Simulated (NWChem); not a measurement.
**CH3I (SMILES CI): M06-2X/def2-SVPD (core potential)**

Aim: energy and forces of CH3I. 

The calculation is run with NWChem 7.3.0.

3 further runs of the same task are left out: 3 set aside as unsound or not needed. Runs told in other sessions of the task aren't counted.

**The experiment to reproduce.**

From NIST CCCBDB, for the gas: dipole moment 1.62 D.

How close the calculation comes is told below.

### Step 1. Starting point

CH3I: 5 atoms, total charge 0, spin state singlet. As SMILES, `CI`. The coordinates come from a PBE0-D4/def2-TZVP relaxation.

Bond lengths: C1–I2 2.129 Å, C1–H3 1.086 Å, C1–H4 1.086 Å, C1–H5 1.086 Å. Angles: I2–C1–H3 107.7°, I2–C1–H4 107.7°, I2–C1–H5 107.7°, H3–C1–H4 111.2°, H3–C1–H5 111.2°, H4–C1–H5 111.2°.

### Step 2. Energy and forces at M06-2X/def2-SVPD (core potential)

The input, calc.nw:

```
start calc
title "CH3I"
memory stack 880 mb heap 220 mb global 1100 mb

geometry units angstroms noautosym nocenter noautoz
  C     -0.044100    -0.162730     0.153180
  I      0.368060     1.358130    -1.278460
  H      0.760650    -0.889590     0.103440
  H     -0.088230     0.307420     1.130650
  H     -0.996380    -0.613220    -0.108810
end

basis spherical bse
  * library def2-SVPD
end

ecp bse
  I library def2-SVPD
end

dft
  xc m06-2x
  mult 1
  grid xfine
  convergence energy 1e-08
  iterations 100
  mulliken
  print medium
end

task dft gradient
```

Run with:

```bash
$ nwchem calc.nw > calc.out
```

Standard output:

```text
[...]
          Wavefunction type:  closed shell.
          No. of atoms     :     5
          No. of electrons :    34
[...]
          Charge           :     0
          Spin multiplicity:     1
[...]
          AO basis - number of functions:    79
[...]
              XC Information
              --------------
                       M06-2X Method XC Functional
                     Hartree-Fock (Exact) Exchange  0.540
                        M06-2X Exchange Functional  1.000
                      M06-2X Correlation Potential  1.000
[...]
 d= 0,ls=0.0,diis     1   -337.4577869023 -3.99D+02  6.81D-03  1.26D-01     5.7
[...]
 d= 0,ls=0.0,diis     8   -337.4755445994 -9.40D-10  4.37D-07  2.45D-10    39.9
         Total DFT energy =     -337.475544599437
      One electron energy =     -693.727611850268
           Coulomb energy =      323.068005218816
    Exchange-Corr. energy =      -28.638855356653
 Nuclear repulsion energy =       61.822917388668
[...]
      Total Density - Mulliken Population Analysis
     ---------------------------------------------
    Atom       Charge   Shell Charges
 -----------   ------   -------------------------------------------------------
    1 C    6     6.28   1.99  0.90  0.08  0.02  2.04  1.12  0.02  0.10
    2 I   25    24.96   0.22  1.83  1.31  0.59  0.01  3.11  2.93  2.61  2.23  0.07  9.81  0.24  0.01
    3 H    1     0.92   0.74  0.11  0.02  0.05
    4 H    1     0.92   0.74  0.11  0.02  0.05
    5 H    1     0.92   0.74  0.11  0.02  0.05
[...]
  wavefunction    = closed shell
                         DFT ENERGY GRADIENTS
    atom               coordinates                        gradient
                 x          y          z           x          y          z
   1 C      -0.083337  -0.307515   0.289468   -0.000083  -0.000305   0.000279
   2 I       0.695533   2.566494  -2.415939   -0.000986  -0.003639   0.003425
   3 H       1.437420  -1.681081   0.195473   -0.003071   0.003251  -0.000164
   4 H      -0.166731   0.580940   2.136619    0.000278  -0.001469  -0.004214
   5 H      -1.882885  -1.158818  -0.205621    0.003862   0.002162   0.000674
[...]
```

Wall time 55 s (1 thread of Intel Xeon Platinum 8259CL at 2.50GHz (Skylake/Cascade Lake), shared host); peak memory 0.14 GiB.

### Step 3. What came out

Level: M06-2X/def2-SVPD (core potential).

| quantity | value |
| --- | --- |
| total energy | -337.47554 Eh |
| dipole moment | 1.71 D |
| HOMO energy | -8.45 eV |
| LUMO energy | -0.22 eV |
| HOMO–LUMO gap | 8.22 eV |
| largest force on an atom | 0.262 eV/Å |

In words: Mulliken charges run from -0.28 on C1 to +0.08 on H3; in a basis this large or diffuse they mean little. The largest force is 0.26 eV/Å: the shape isn't a stationary point for this species at this level. Experiment gives 1.62 D for the dipole moment (NIST CCCBDB), so the computed value is 0.09 D (6 %) too high.
